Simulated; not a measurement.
# SnAu: energies, forces and stress near the listed structure

How do energy, forces, pressure and gap of SnAu change under moves of single atoms, further strains and shifts, other functionals? Each case is one self-consistent run.

The COD entry's cell or inner coordinates are ideal or old and differ from later refinements, so a difference from it is no clean test against experiment.

Program: an electronic-structure code. Level of theory: DFT PBE, scalar-relativistic, plane waves, PAW. These are calculated values, not measurements.

1 further run of the same task is left out (set aside as unsound or not needed).

### Step 1. The structure to begin with

It takes space group P6_3/mmc (No. 194, hexagonal). Conventional cell: a = 4.314 Å, b = 4.314 Å, c = 5.512 Å, α = 90.00°, β = 90.00°, γ = 120.00°. Around Sn (site symmetry -6m2) lie 6 Au at 2.85 Å. Au (site symmetry -3m) is surrounded by 2 Au at 2.76 Å and 6 Sn at 2.85 Å.

Coordinates:

```
CELL_PARAMETERS angstrom
4.31400 0.00000 0.00000
-2.15700 3.73603 0.00000
0.00000 0.00000 5.51200
ATOMIC_POSITIONS crystal
Sn 0.33333 0.66667 0.25000
Sn 0.66667 0.33333 0.75000
Au 0.00000 0.00000 0.00000
Au 0.00000 0.00000 0.50000
```

The structure comes from the Crystallography Open Database.

### Step 2. A single atom displaced

What differs from the listed cell: atom 3 (Au) moved by 0.38 Å.

The input, input.yaml:

```yaml
crystal:
  lattice:
    - [4.3139984447, 0.0, 0.0]
    - [-2.1569992223, 3.736032245, 0.0]
    - [0.0, 0.0, 5.512]
  atoms:
    - { symbol: Sn, position: [0.3333333333, 0.6666666667, 0.25] }
    - { symbol: Sn, position: [0.6666666667, 0.3333333333, 0.75] }
    - { symbol: Au, position: [0.050186933, 0.100373866, 0.0] }
    - { symbol: Au, position: [0.0, 0.0, 0.5] }
basis:
  ecutwfc: 420
kpoints:
  mp_grid: { grid: [12, 12, 8] }
hamiltonian:
  xc: pbe
scf:
  occupations: { method: gaussian, width: 0.1 }
output:
  forces: true
  stress: true
  eigenvalues: true
```

The run is started by

```console
> dft run input.yaml --threads 1 --pin off --max-ram 1331MiB --backend cpu --events-out ev --progress --plain --runs-dir out
```

Standard output, shortened:

```text
Warning: RAYON_NUM_THREADS=1 ignored (pool sized by the plan → 1); use --threads N
[...]
Pseudopotentials: kind: paw
Pseudopotential: Sn, paw, valence charge 14, recommended cutoff 420 eV (normal), Sn.paw
Pseudopotential: Au, paw, valence charge 19, recommended cutoff 420 eV (normal), Au.paw
Functional definition: PBE
[...]
Crystal: 4 atoms, lattice volume = 88.838 Å³
Basis set: ecut = 420 eV, 1753 PW (Γ), exchange–correlation on 60×60×80 points (8 copies of the dense FFT grid, shifted against one another)
Bands: 40, of which v1, the nominal top of the filled ones, is band 33 counted from 1 (32 counted from 0)
Symmetry: 2 space group operations
Space group: Cm (ITA 8), of the structure as read, at distance tolerance 4.5e-5 Å
k-points: 320 of 1152 (time reversal used)
[...]
SCF iter   1: F=—  HF=-38347.371890 eV  |F-HF|=—  |Δ(HF+E_count)|=         —  Δρ=1.81e-3  dr2=1.97e-3  ethr=1.77e-3  ⟨swp⟩=7.2  Hψ=53311  notcnv=0  defer=33
[...]
SCF iter   6: F=-38347.373175 eV  HF=-38347.373175 eV  |F-HF|=4.20e-9  |Δ(HF+E_count)|=   1.72e-8  Δρ=4.15e-6  dr2=1.36e-8  ethr=1.52e-10  ⟨swp⟩=9.5  Hψ=61651  notcnv=0
[...]
SCF converged after 6 iterations
Free energy (F): -38347.373175 eV
[...]
E sigma→0 (E₀):  -38347.369884 eV
Entropy (-TS):   -0.006584 eV (-1.646 meV/atom)
Fermi energy:    14.768048 eV
[...]
--- Forces (eV/Å), atoms counted from 1 ---
  atom   1  Sn     0.00000000     1.78647912     0.77332428
  atom   2  Sn     0.00000000     0.69905653    -0.41137147
  atom   3  Au    -0.00000000    -1.93037774    -0.37084839
  atom   4  Au    -0.00000000    -0.55527366     0.00888026
[...]
--- Stress (GPa, compression-positive) ---
        7.486233       0.000000       0.000000
        0.000000       9.879425       2.711872
        0.000000       2.711872       9.274002
  P = ⅓ Tr σ = 8.8799 GPa (88.799 kbar)
--- Band table (eV; the first three rows and the last of 320) ---
[...]
```

Wall time 45 s (1 thread of an x86-64 CPU, shared host); peak memory 1.1 GiB.

Sizes of the forces (eV/Å): Sn1 1.95, Sn2 0.81, Au3 1.97, Au4 0.56.

### Step 3. Another functional, on a distorted cell: LDA

The change: strain xx, yy, zz, yz, xz, xy = +2.9, +2.9, +2.9, +0.0, +0.0, +0.0 %.

The input, input.yaml:

```yaml
crystal:
  lattice:
    - [4.4388455597, 0.0, 0.0]
    - [-2.2194227798, 3.8441530182, 0.0]
    - [0.0, 0.0, 5.67151728]
  atoms:
    - { symbol: Sn, position: [0.3333333333, 0.6666666667, 0.25] }
    - { symbol: Sn, position: [0.6666666667, 0.3333333333, 0.75] }
    - { symbol: Au, position: [0.0, 0.0, 0.0] }
    - { symbol: Au, position: [0.0, 0.0, 0.5] }
basis:
  ecutwfc: 420
kpoints:
  mp_grid: { grid: [12, 12, 8] }
hamiltonian:
  xc: lda
scf:
  occupations: { method: gaussian, width: 0.1 }
output:
  forces: true
  stress: true
  eigenvalues: true
  write_density: true
  write_potential: true
  elf: true
  volumetric_format: npy
```

The run is started by

```console
> dft run input.yaml --threads 1 --pin off --max-ram 1331MiB --backend cpu --events-out ev --progress --plain --runs-dir out
```

Standard output, shortened:

```text
Warning: RAYON_NUM_THREADS=1 ignored (pool sized by the plan → 1); use --threads N
[...]
[... 3 set-up lines as earlier in the session ...]
Functional definition: SPW92
[...]
Crystal: 4 atoms, lattice volume = 96.777 Å³
Basis set: ecut = 420 eV, 1897 PW (Γ)
Bands: 40, of which v1, the nominal top of the filled ones, is band 33 counted from 1 (32 counted from 0)
Symmetry: 24 space group operations
Space group: P63/mmc (ITA 194), of the structure as read, at distance tolerance 4.6e-5 Å
k-points: 95 of 1152
[...]
SCF iter   1: F=—  HF=-37489.580069 eV  |F-HF|=—  |Δ(HF+E_count)|=         —  Δρ=6.94e-3  dr2=2.50e-2  ethr=1.77e-3  ⟨swp⟩=6.9  Hψ=15457  notcnv=0  defer=13
[...]
SCF iter   6: F=-37489.571466 eV  HF=-37489.571466 eV  |F-HF|=6.19e-9  |Δ(HF+E_count)|=   1.09e-7  Δρ=4.84e-6  dr2=1.18e-8  ethr=1.52e-10  ⟨swp⟩=13.4  Hψ=27630  notcnv=0
[...]
SCF converged after 6 iterations
Free energy (F): -37489.571466 eV
[...]
E sigma→0 (E₀):  -37489.568729 eV
Entropy (-TS):   -0.005474 eV (-1.368 meV/atom)
Fermi energy:    12.675574 eV
[...]
--- Forces (eV/Å), atoms counted from 1 ---
  atom   1  Sn     0.00000000     0.00000000     0.00000000
  atom   2  Sn    -0.00000000    -0.00000000     0.00000000
  atom   3  Au    -0.00000000     0.00000000     0.00000000
  atom   4  Au    -0.00000000    -0.00000000    -0.00000000
[...]
--- Stress (GPa, compression-positive) ---
       -7.121173       0.000000       0.000000
        0.000000      -7.121173       0.000000
        0.000000       0.000000      -7.794293
  P = ⅓ Tr σ = -7.3455 GPa (-73.455 kbar)
--- Band table (eV; the first three rows and the last of 95) ---
[...]
```

Run time: 10 s. Hardware: 1 thread of an x86-64 CPU, shared host; peak memory 0.68 GiB.

Density in a lattice plane of the grid's cell (edges 4.44 and 5.67 Å, at 0.000 of the third edge), which holds Au.

Values in e/Å³, 12 rows by 10 columns:
```
 8.01  4.66  0.89  0.21  0.12  0.11  0.12  0.21  0.89  4.66
 1.16  0.72  0.30  0.16  0.14  0.15  0.14  0.16  0.30  0.72
 0.33  0.28  0.18  0.14  0.16  0.17  0.16  0.14  0.18  0.28
 1.20  0.72  0.30  0.16  0.14  0.15  0.14  0.16  0.30  0.72
 7.97  4.65  0.88  0.21  0.12  0.11  0.12  0.21  0.88  4.65
14.62  8.35  1.61  0.25  0.11  0.09  0.11  0.25  1.61  8.35
 7.97  4.65  0.88  0.21  0.12  0.11  0.12  0.21  0.88  4.65
 1.20  0.72  0.30  0.16  0.14  0.15  0.14  0.16  0.30  0.72
 0.33  0.28  0.18  0.14  0.16  0.17  0.16  0.14  0.18  0.28
 1.16  0.72  0.30  0.16  0.14  0.15  0.14  0.16  0.30  0.72
 8.01  4.66  0.89  0.21  0.12  0.11  0.12  0.21  0.89  4.66
15.07  8.57  1.66  0.25  0.11  0.09  0.11  0.25  1.66  8.57
```
Columns run along the first of these edges and rows up along the second, over one cell in 10 and 12 even steps from the bottom left corner. Atoms in the plane (fractional): Au at (0.00, 0.00), Au at (0.00, 0.50).

ELF in the same plane.

Values, 12 rows by 10 columns:
```
0.60 0.53 0.36 0.28 0.24 0.24 0.24 0.28 0.36 0.53
0.36 0.31 0.27 0.26 0.29 0.30 0.29 0.26 0.27 0.31
0.25 0.25 0.24 0.27 0.30 0.31 0.30 0.27 0.24 0.25
0.36 0.32 0.27 0.26 0.29 0.30 0.29 0.26 0.27 0.32
0.60 0.53 0.36 0.28 0.24 0.24 0.24 0.28 0.36 0.53
0.78 0.60 0.42 0.29 0.22 0.18 0.22 0.29 0.42 0.60
0.60 0.53 0.36 0.28 0.24 0.24 0.24 0.28 0.36 0.53
0.36 0.32 0.27 0.26 0.29 0.30 0.29 0.26 0.27 0.32
0.25 0.25 0.24 0.27 0.30 0.31 0.30 0.27 0.24 0.25
0.36 0.31 0.27 0.26 0.29 0.30 0.29 0.26 0.27 0.31
0.60 0.53 0.36 0.28 0.24 0.24 0.24 0.28 0.36 0.53
0.80 0.61 0.42 0.29 0.22 0.18 0.22 0.29 0.42 0.61
```
Columns run along the first of these edges and rows up along the second, over one cell in 10 and 12 even steps from the bottom left corner. Atoms in the plane (fractional): Au at (0.00, 0.00), Au at (0.00, 0.50).

Both are smooth fields of the valence electrons: close to the nuclei they are not physical.

### Step 4. A distortion of lower symmetry

Against the listed cell: strain xx, yy, zz, yz, xz, xy = +0.4, +0.4, -1.1, +0.0, +0.0, +0.0 %; atoms moved by 0.10 Å root mean square, at most 0.10 Å.

The input, input.yaml:

```yaml
crystal:
  lattice:
    - [4.3330231778, 0.0, 0.0]
    - [-2.1665115889, 3.7525081472, 0.0]
    - [0.0, 0.0, 5.45362792]
  atoms:
    - { symbol: Sn, position: [0.3333333333, 0.6666666667, 0.2318577649] }
    - { symbol: Sn, position: [0.6666666667, 0.3333333333, 0.7318577649] }
    - { symbol: Au, position: [0.0, 0.0, 0.0181422351] }
    - { symbol: Au, position: [0.0, 0.0, 0.5181422351] }
basis:
  ecutwfc: 420
kpoints:
  mp_grid: { grid: [12, 12, 8] }
hamiltonian:
  xc: pbe
scf:
  occupations: { method: gaussian, width: 0.1 }
output:
  forces: true
  stress: true
  eigenvalues: true
```

The run is started by

```console
> dft run input.yaml --threads 1 --pin off --max-ram 1331MiB --backend cpu --events-out ev --progress --plain --runs-dir out
```

Standard output, shortened:

```text
Warning: RAYON_NUM_THREADS=1 ignored (pool sized by the plan → 1); use --threads N
[...]
[... 4 set-up lines as earlier in the session ...]
[...]
Crystal: 4 atoms, lattice volume = 88.674 Å³
Basis set: ecut = 420 eV, 1753 PW (Γ), exchange–correlation on 60×60×80 points (8 copies of the dense FFT grid, shifted against one another)
Bands: 40, of which v1, the nominal top of the filled ones, is band 33 counted from 1 (32 counted from 0)
Symmetry: 12 space group operations
Space group: P63mc (ITA 186), of the structure as read, at distance tolerance 4.5e-5 Å
k-points: 95 of 1152 (time reversal used)
[...]
SCF iter   1: F=—  HF=-38347.581821 eV  |F-HF|=—  |Δ(HF+E_count)|=         —  Δρ=1.62e-3  dr2=1.84e-3  ethr=1.77e-3  ⟨swp⟩=7.0  Hψ=15597  notcnv=0  defer=13
[...]
SCF iter   6: F=-38347.582851 eV  HF=-38347.582851 eV  |F-HF|=6.55e-10  |Δ(HF+E_count)|=   3.20e-8  Δρ=2.53e-6  dr2=5.85e-9  ethr=1.52e-10  ⟨swp⟩=9.0  Hψ=16713  notcnv=0
[...]
SCF converged after 6 iterations
Free energy (F): -38347.582851 eV
[...]
E sigma→0 (E₀):  -38347.579224 eV
Entropy (-TS):   -0.007253 eV (-1.813 meV/atom)
Fermi energy:    14.786326 eV
[...]
--- Forces (eV/Å), atoms counted from 1 ---
  atom   1  Sn     0.00000000     0.00000000     0.47211557
  atom   2  Sn    -0.00000000    -0.00000000     0.47211557
  atom   3  Au     0.00000000     0.00000000    -0.47214563
  atom   4  Au    -0.00000000     0.00000000    -0.47214563
[...]
--- Stress (GPa, compression-positive) ---
        7.194439       0.000000      -0.000000
        0.000000       7.194439       0.000000
        0.000000       0.000000       8.751199
  P = ⅓ Tr σ = 7.7134 GPa (77.134 kbar)
--- Band table (eV; the first three rows and the last of 95) ---
[...]
```

It took 13 s on 1 thread of an x86-64 CPU, shared host; peak memory 0.67 GiB.

### Step 5. Variant: preconditioner none

Changes to input.yaml since step 4:

```diff
@@ -18,5 +18,6 @@
   occupations: { method: gaussian, width: 0.1 }
+  mixing: { preconditioner: none }
 output:
   forces: true
+  eigenvalues: true
   stress: true
-  eigenvalues: true
```

The run is started by

```console
> dft run input.yaml --threads 1 --pin off --max-ram 1331MiB --backend cpu --events-out ev --progress --plain --runs-dir out
```

Standard output, shortened:

```text
Warning: RAYON_NUM_THREADS=1 ignored (pool sized by the plan → 1); use --threads N
[...]
[... 4 set-up lines as earlier in the session ...]
[...]
Crystal: 4 atoms, lattice volume = 88.674 Å³
Basis set: ecut = 420 eV, 1753 PW (Γ), exchange–correlation on 60×60×80 points (8 copies of the dense FFT grid, shifted against one another)
Bands: 40, of which v1, the nominal top of the filled ones, is band 33 counted from 1 (32 counted from 0)
[... 2 set-up lines as earlier in the session ...]
k-points: 95 of 1152 (time reversal used)
[...]
SCF iter   1: F=—  HF=-38347.581821 eV  |F-HF|=—  |Δ(HF+E_count)|=         —  Δρ=1.62e-3  dr2=1.84e-3  ethr=1.77e-3  ⟨swp⟩=7.0  Hψ=15597  notcnv=0  defer=13
[...]
SCF iter   6: F=-38347.582851 eV  HF=-38347.582851 eV  |F-HF|=1.89e-8  |Δ(HF+E_count)|=   5.52e-7  Δρ=4.05e-6  dr2=1.03e-8  ethr=1.52e-10  ⟨swp⟩=9.6  Hψ=18203  notcnv=0
[...]
SCF converged after 6 iterations
Free energy (F): -38347.582851 eV
[...]
E sigma→0 (E₀):  -38347.579224 eV
Entropy (-TS):   -0.007253 eV (-1.813 meV/atom)
Fermi energy:    14.786309 eV
[...]
--- Forces (eV/Å), atoms counted from 1 ---
  atom   1  Sn     0.00000000     0.00000000     0.47213280
  atom   2  Sn    -0.00000000    -0.00000000     0.47213280
  atom   3  Au     0.00000000     0.00000000    -0.47213556
  atom   4  Au    -0.00000000     0.00000000    -0.47213556
[...]
--- Stress (GPa, compression-positive) ---
        7.194375      -0.000000       0.000000
        0.000000       7.194375      -0.000000
       -0.000000       0.000000       8.751181
  P = ⅓ Tr σ = 7.7133 GPa (77.133 kbar)
--- Band table (eV; the first three rows and the last of 95) ---
[...]
```

It took 12 s on 1 thread of an x86-64 CPU, shared host; peak memory 0.67 GiB.

| run | ending | energy change | pressure (GPa) | gap (eV) | force (eV/Å) | cycles | time |
| --- | --- | --- | --- | --- | --- | --- | --- |
| step 4 | converged | 0 | 7.7 | 0.00 | 0.47 | 6 | 13 s |
| variant | converged | 0.0 meV/atom | 7.7 | 0.00 | 0.47 | 6 | 12 s |

Energy and cycle count are those of the reference, so the change (mixing) left the result and the number of cycles as they were.

### Step 6. Forces of step 4

Sizes of the forces (eV/Å): Sn1 0.47, Sn2 0.47, Au3 0.47, Au4 0.47.

### Step 7. A change within a subgroup

What differs from the listed cell: strain xx, yy, zz, yz, xz, xy = -4.2, -1.9, -0.9, +0.0, +0.0, -2.0 %; atoms moved by 0.25 Å root mean square, at most 0.28 Å.

The input, input.yaml:

```yaml
crystal:
  lattice:
    - [4.1323359702, -0.0862799689, 0.0]
    - [-2.1408886299, 3.7081128961, 0.0]
    - [0.0, 0.0, 5.46162032]
  atoms:
    - { symbol: Sn, position: [0.2873213138, 0.5930208544, 0.25] }
    - { symbol: Sn, position: [0.7126786862, 0.3056995406, 0.75] }
    - { symbol: Au, position: [0.0, 0.0506398025, 0.0] }
    - { symbol: Au, position: [0.0, 0.0506398025, 0.5] }
basis:
  ecutwfc: 420
kpoints:
  mp_grid: { grid: [10, 10, 8] }
hamiltonian:
  xc: pbe
scf:
  occupations: { method: gaussian, width: 0.1 }
output:
  forces: true
  stress: true
  eigenvalues: true
```

The run is started by

```console
> dft run input.yaml --threads 1 --pin off --max-ram 1331MiB --backend cpu --events-out ev --progress --plain --runs-dir out
```

Standard output, shortened:

```text
Warning: crystal.lattice misses the space group found at crystal.symmetry.tolerance 1.0e-5 in a digit that the deck types, which is why this is a warning: making the lattice exact moves one of its numbers by a whole unit of that number's last typed decimal, or more. The operation that it [...]
Warning: RAYON_NUM_THREADS=1 ignored (pool sized by the plan → 1); use --threads N
[...]
[... 4 set-up lines as earlier in the session ...]
[...]
Crystal: 4 atoms, lattice volume = 82.680 Å³
Basis set: ecut = 420 eV, 1603 PW (Γ), exchange–correlation on 60×60×80 points (8 copies of the dense FFT grid, shifted against one another)
Bands: 40, of which v1, the nominal top of the filled ones, is band 33 counted from 1 (32 counted from 0)
Symmetry: 4 space group operations
Space group: Ama2 (ITA 40), of the structure as read, at distance tolerance 4.4e-5 Å
k-points: 155 of 800 (time reversal used)
[...]
SCF iter   1: F=—  HF=-38345.071348 eV  |F-HF|=—  |Δ(HF+E_count)|=         —  Δρ=2.64e-3  dr2=3.66e-3  ethr=1.77e-3  ⟨swp⟩=7.5  Hψ=26357  notcnv=0  defer=15
[...]
SCF iter   6: F=-38345.072307 eV  HF=-38345.072307 eV  |F-HF|=7.82e-9  |Δ(HF+E_count)|=   1.40e-7  Δρ=5.52e-6  dr2=1.89e-8  ethr=1.52e-10  ⟨swp⟩=9.5  Hψ=29168  notcnv=0
[...]
SCF converged after 6 iterations
Free energy (F): -38345.072307 eV
[...]
E sigma→0 (E₀):  -38345.067853 eV
Entropy (-TS):   -0.008909 eV (-2.227 meV/atom)
Fermi energy:    16.361222 eV
[...]
--- Forces (eV/Å), atoms counted from 1 ---
  atom   1  Sn    -0.17431278     6.08908818     0.00000000
  atom   2  Sn    -5.18614839     3.19550383     0.00000000
  atom   3  Au     2.68023905    -4.64231067     0.00000000
  atom   4  Au     2.68023905    -4.64231067     0.00000000
[...]
--- Stress (GPa, compression-positive) ---
       24.462898      -6.740823       0.000000
       -6.740823      32.246531       0.000000
        0.000000       0.000000      32.078991
  P = ⅓ Tr σ = 29.5961 GPa (295.961 kbar)
--- Band table (eV; the first three rows and the last of 155) ---
[...]
```

It took 19 s on 1 thread of an x86-64 CPU, shared host; peak memory 0.77 GiB.

### Step 8. One atom moved

The change: atom 3 (Au) moved by 0.15 Å.

The input, input.yaml:

```yaml
crystal:
  lattice:
    - [4.3139984447, 0.0, 0.0]
    - [-2.1569992223, 3.736032245, 0.0]
    - [0.0, 0.0, 5.512]
  atoms:
    - { symbol: Sn, position: [0.3333333333, 0.6666666667, 0.25] }
    - { symbol: Sn, position: [0.6666666667, 0.3333333333, 0.75] }
    - { symbol: Au, position: [0.0124485661, 0.0135063074, 0.0252376633] }
    - { symbol: Au, position: [0.0, 0.0, 0.5] }
basis:
  ecutwfc: 420
kpoints:
  mp_grid: { grid: [12, 12, 8] }
hamiltonian:
  xc: pbe
scf:
  occupations: { method: gaussian, width: 0.1 }
output:
  forces: true
  stress: true
  eigenvalues: true
```

The run is started by

```console
> dft run input.yaml --threads 1 --pin off --max-ram 1331MiB --backend cpu --events-out ev --progress --plain --runs-dir out
```

Standard output:

```text
Warning: RAYON_NUM_THREADS=1 ignored (pool sized by the plan → 1); use --threads N
Engine: dft, x86_64-unknown-linux-gnu
[... 4 set-up lines as earlier in the session ...]
  parameter kappa = 0.804
  parameter beta = 0.06672455060314922
  exchange = pbe_x(kappa = kappa, mu = beta*pi^2/3)
  correlation = pbe_c(beta = beta)
Crystal: 4 atoms, lattice volume = 88.838 Å³
Basis set: ecut = 420 eV, 1753 PW (Γ), exchange–correlation on 60×60×80 points (8 copies of the dense FFT grid, shifted against one another)
Bands: 40, of which v1, the nominal top of the filled ones, is band 33 counted from 1 (32 counted from 0)
Symmetry: 1 space group operations
Space group: P1 (ITA 1), of the structure as read, at distance tolerance 4.5e-5 Å
k-points: 580 of 1152 (time reversal used)
Non-local potential: Sn, projectors of the file, l = 0: 2, l = 1: 2, l = 2: 2, l = 3: 2
Non-local potential: Au, projectors of the file, l = 0: 3, l = 1: 2, l = 2: 2, l = 3: 1
PAW form: soft (Blöchl's): semilocal exchange-correlation on the pseudo side does not see the compensation charge
PAW one-centre angular grid: Sn, 590 points (default); XC on 64 Gauss nodes
PAW one-centre angular grid: Au, 590 points (default); XC on 64 Gauss nodes
Initial density: superposition of atomic densities (neutral atoms: chi_scale 0, normalization atom), corrected by the library's trained network
Initial wavefunctions: pseudopotential atomic-orbital guess
Functional: x = pbe(κ = 0.804, μ = 0.2195149727645171), c = pbe(β = 0.06672455060314922)
SCF iter   1: F=—  HF=-38347.565679 eV  |F-HF|=—  |Δ(HF+E_count)|=         —  Δρ=1.70e-3  dr2=1.63e-3  ethr=1.77e-3  ⟨swp⟩=7.2  Hψ=96136  notcnv=0  defer=60
preconditioner: auto → LDOS  [metal: Δε(μ)=0.012 eV  Ē_g=15.809 eV  σ=0.100 eV  W_gap=0.07  n_scr=22 (ndim 8)  ℏωp=27.9 eV  f_vac=0.023  D(μ)=1.41/eV (n_scr^D=8)  β→1.0]
SCF iter   2: F=—  HF=-38347.567049 eV  |F-HF|=—  |Δ(HF+E_count)|=   1.37e-3  Δρ=9.86e-4  dr2=8.06e-4  ethr=2.47e-6  ⟨swp⟩=2.8  Hψ=48143  notcnv=0  defer=111
SCF iter   3: F=—  HF=-38347.566827 eV  |F-HF|=—  |Δ(HF+E_count)|=   2.21e-4  Δρ=2.50e-4  dr2=5.97e-5  ethr=1.22e-6  ⟨swp⟩=2.0  Hψ=40077  notcnv=0  defer=111
SCF iter   4: F=—  HF=-38347.566831 eV  |F-HF|=—  |Δ(HF+E_count)|=   3.84e-6  Δρ=4.43e-5  dr2=1.62e-6  ethr=9.05e-8  ⟨swp⟩=2.0  Hψ=29724  notcnv=0  defer=111
SCF iter   5: F=—  HF=-38347.566832 eV  |F-HF|=—  |Δ(HF+E_count)|=   5.81e-7  Δρ=1.08e-5  dr2=1.49e-7  ethr=2.46e-9  ⟨swp⟩=3.0  Hψ=41883  notcnv=0  defer=111
```

Wall time 83 s (1 thread of an x86-64 CPU, shared host).

It was stopped at the time limit.

### Step 9. All points side by side

| step | case | energy (meV/atom) | pressure (GPa) | largest force (eV/Å) | gap on the mesh (eV) |
| --- | --- | --- | --- | --- | --- |
| 2 | a single atom displaced | +0.0 | 8.9 | 1.97 | 0.00 |
| 3 | another functional, on a distorted cell: LDA | n/a | -7.3 | 0.00 | 0.00 |
| 4 | a distortion of lower symmetry | -52.3 | 7.7 | 0.47 | 0.00 |
| 7 | a change within a subgroup | +575.5* | 29.6 | 6.09 | 0.00 |
| 8 | one atom moved | timeout |  |  |  |

Energies are counted from step 2, with the smearing taken to zero; a star marks another k mesh, which can shift energies by itself, so starred rows don't rank against the others. Other atoms or functionals have another zero of energy (n/a). A gap of 0.00 means none on the mesh at this level.

In words: Among the distorted cells of the listed formula and level the largest force, 6.09 eV/Å, comes in step 7, shared by 2 atoms. The distorted cells of the listed formula and level show no gap on the mesh. Spin-orbit coupling is left out for Au.
